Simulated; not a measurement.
# RuSiH2+ (doublet): inputs that go wrong

3 inputs are run for RuSiH2+ (doublet) as typed; the log has to tell whether the result can be used and what must change.

Method: the settings change from run to run; program: unnamed code, Gaussian basis.

13 further runs of the same task are left out: 2 that didn't finish, 11 set aside as unsound or not needed.

### Step 1. The geometry

The geometry is a PBE0/def2-TZVP stationary point (not a proven minimum) of the parent state, kept for this charge and spin. No spin-orbit coupling is included. Elements past krypton take def2 core potentials.

4 atoms, charge 1, spin multiplicity 2.

Atoms are counted from 1 here; the program's logs count them from 0.

Bond lengths: Ru1–Si2 2.128 Å, Si2–H3 1.503 Å, Si2–H4 1.503 Å. Angles: Ru1–Si2–H3 129.4°, Ru1–Si2–H4 129.4°, H3–Si2–H4 101.3°.

### Step 2. Input 1

Input file in.yaml:

```yaml
crystal:
  periodic: [false, false, false]
  atoms:
    - {symbol: Ru, position_ang: [0.000000, 0.000000, 0.503040]}
    - {symbol: Si, position_ang: [0.000000, 0.000000, -1.625164]}
    - {symbol: H, position_ang: [0.000000, -1.162253, -2.578865]}
    - {symbol: H, position_ang: [0.000000, 1.162253, -2.578865]}
basis:
  gaussian: {orbitals: def2-SVP}
total_charge: 1
magnetization: {spin_polarized: false, initial_magnetization: 1}
correlation: {method: fic_mrcisd_q, electrons: outside_noble_gas, active_space: {window: {electrons: 3, orbitals: 3}, places: [1, 2]}}
```

Run with:

```console
$ dft run in.yaml --threads 1 --pin off --events-out ev --progress --plain --max-ram 2393MiB
```

Log:

```text
Error: invalid value for `correlation.active_space`: name one of window, places and ras
```

Wall time 0.03 s (1 thread of Arm Neoverse V2, shared host).

**Diagnosis.** The run was refused. The active space is defined twice. Cure: keep one definition.

### Step 3. Input 2

Input file in.yaml:

```yaml
crystal:
  periodic: [false, false, false]
  atoms:
    - {symbol: Ru, position_ang: [0.000000, 0.000000, 0.503040]}
    - {symbol: Si, position_ang: [0.000000, 0.000000, -1.625164]}
    - {symbol: H, position_ang: [0.000000, -1.162253, -2.578865]}
    - {symbol: H, position_ang: [0.000000, 1.162253, -2.578865]}
basis:
  gaussian: {orbitals: def2-SVP}
total_charge: 1
magnetization: {spin_polarized: false, initial_magnetization: 1}
hamiltonian: {xc: hf}
accuracy: high
scf: {lower_state_search: full}
symmetry: c1
output: {forces: true, orbitals: {seedname: orbitals}}
```

Launched as before.

Log:

```text
Error: YAML parse error: error: line 15 column 1: unknown field `symmetry`, expected one of crystal, accuracy, basis, kpoints, hamiltonian, magnetization, projection, total_charge, correlation, batch, efield, external_charges, scf, relax, neb, saddle, md, ramp, phonons, dielectric, real_time, elastic, magnetic_configurations, gw, evaluate, workflow, output, checkpoint, execution
  --> <input>:15:1
   |
13 | accuracy: high
14 | scf: {lower_state_search: full}
15 | symmetry: c1
   | ^ unknown field `symmetry`, expected one of crystal, accuracy, basis, kpoints, hamiltonian, magnetization, projection, total_charge, correlation, batch, efield, external_charges, scf, relax, neb, saddle, md, ramp, phonons, dielectric, real_time, elastic, magnetic_configurations, gw, evaluate, workflow, output, checkpoint, execution
16 | output: {forces: true, orbitals: {seedname: orbitals}}
   |
```

Wall time 0.03 s (1 thread of Arm Neoverse V2, shared host).

What is wrong: The run was refused. The input holds a key that the program doesn't read here. Cure: remove it or spell it as the reference does.

### Step 4. Input 3

Input file in.yaml:

```yaml
crystal:
  periodic: [false, false, false]
  atoms:
    - {symbol: Ru, position_ang: [0.000000, 0.000000, 0.503040]}
    - {symbol: Si, position_ang: [0.000000, 0.000000, -1.625164]}
    - {symbol: H, position_ang: [0.000000, -1.162253, -2.578865]}
    - {symbol: H, position_ang: [0.000000, 1.162253, -2.578865]}
basis:
  gaussian: {orbitals: def2-SVP}
total_charge: 1
magnetization: {spin_polarized: false, initial_magnetization: 7}
correlation: {method: ccsd_t, electrons: outside_noble_gas}
accuracy: high
scf: {lower_state_search: off}
```

Launched as before.

Log, cut to the lines that bear on the results:

```text
Functional definition: HF
  name "HF"
  cite "Fock, Z. Phys. 61, 126 (1930) doi:10.1007/BF01340294"
  parent pbe
[...]
1175 factors; integrals over basis functions are off by at most 3.5e-9 eV
[...]
mean field -10439.62947793 eV, -383.6493070791 hartree, gradient 2.3e-8 eV, S^2 15.750000; 0 other end points of the search recorded, 0 dependent functions left out
9 core orbitals not correlated: weight in the atoms' cores, before any rotation towards them, 0.999 or more for the frozen orbitals, at most 0.000 for the correlated occupied ones
reference -10439.62947793 eV, -383.6493070791 hartree; 10, 3 occupied and 40, 47 virtual orbitals, 1175 factors
second order -4.89896644 eV of doubles, -0.05107168 eV of singles
cycle   1  -5.47731697 eV  change   -5.3e-1 eV  update   7.3e-2
[...]
cycle  30  -5.78264220 eV  change  -3.6e-10 eV  update  8.7e-10
perturbative correction -0.17624020 eV, -0.0064767079 hartree
Total energy: -10445.58836034 eV, -383.8682919684 hartree
Checks for a lower state left out: stability, starts, cluster_reference, orbital_swaps, neighbouring_geometries, increment
```

Run time: 4.4 s. Hardware: 1 thread of Arm Neoverse V2, shared host; peak memory 0.25 GiB.

**Diagnosis.** The run converged, which proves nothing about the input. Far too many unpaired electrons are asked for. Its energy belongs to the state of multiplicity 8, not to the doublet that was meant. Fix: set initial_magnetization to that of the wanted state.

### Step 5. How the runs ended

| input | level | ended | cause | time |
| --- | --- | --- | --- | --- |
| 1 | MRCISD+Q(3,3)/def2-SVP | refused | the active space is defined twice | 0.03 s |
| 2 | HF/def2-SVP | refused | the input holds a key that the program doesn't read here | 0.03 s |
| 3 | CCSD(T) on ROHF/def2-SVP | converged | far too many unpaired electrons are asked for | 4.4 s |

2 refused, 1 converged. The input that converges on a wrong geometry or spin is the dangerous one: no error points at it, so geometry and ⟨S²⟩ have to be checked.
